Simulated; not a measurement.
# MgSi: convergence with k mesh

Input of the first run (k mesh 3 × 3 × 2); the others differ in this setting and in those tied to it:

Contents of input.yaml:

```yaml
crystal:
  lattice:
    - [2.908394, 0.0, 0.0]
    - [0.0, 2.908394, 0.0]
    - [0.0, 0.0, 4.103427]
  atoms:
    - { symbol: Si, position: [0.5, 0.5, 0.5] }
    - { symbol: Mg, position: [0.0, 0.0, 0.0] }
hamiltonian:
  xc: pbe
  pseudopotentials: { kind: nc }
kpoints:
  mp_grid: { grid: [3, 3, 2] }
scf:
  occupations: { method: gaussian, width: 0.05 }
output:
  forces: true
  stress: true
  eigenvalues: true
```

Potentials or basis: NC.

Run with:

```bash
$ dft run input.yaml --threads 2 --pin off --max-ram 5632MiB --backend cpu --events-out ev --progress --plain --runs-dir out
```

The cell comes from a database or a generator and needn't be the stable form of this composition.

Hardware: 2 threads of Arm Neoverse V1, with other jobs on the host.

Question: The values tried are 3 × 3 × 2, 4 × 4 × 3, 5 × 5 × 4, 7 × 7 × 5, 8 × 8 × 6, 10 × 10 × 7, 13 × 13 × 9, 15 × 15 × 11, loosest first. From which on does the pressure stay within 0.1 GPa of the tightest run that finished?

Answer: From 10 × 10 × 7 on.

| k mesh | energy less the tightest run, at zero smearing (meV/atom) | pressure (GPa) | SCF cycles | CPU time (s) | peak memory (GiB) |
| --- | --- | --- | --- | --- | --- |
| 3 × 3 × 2 | 167.18 | 0.17 | 7 | 0.98 | 0.25 |
| 4 × 4 × 3 | 187.02 | -1.27 | 6 | 1.3 | 0.26 |
| 5 × 5 × 4 | 64.68 | 0.55 | 6 | 1.7 | 0.27 |
| 7 × 7 × 5 | -29.20 | -0.75 | 6 | 2.6 | 0.3 |
| 8 × 8 × 6 | -22.51 | -0.32 | 6 | 5 | 0.33 |
| 10 × 10 × 7 | 10.81 | 0.03 | 6 | 6.8 | 0.35 |
| 13 × 13 × 9 | -3.85 | -0.09 | 7 | 12 | 0.41 |
| 15 × 15 × 11 | 0.00 | -0.02 | 6 | 18 | 0.48 |

Not settled before the last step: the energy (to 1 meV/atom). Meshes of other sizes hit other points, so gaps and Fermi surfaces needn't settle smoothly. The tightest run that finished is the yardstick and may itself not be fully converged.
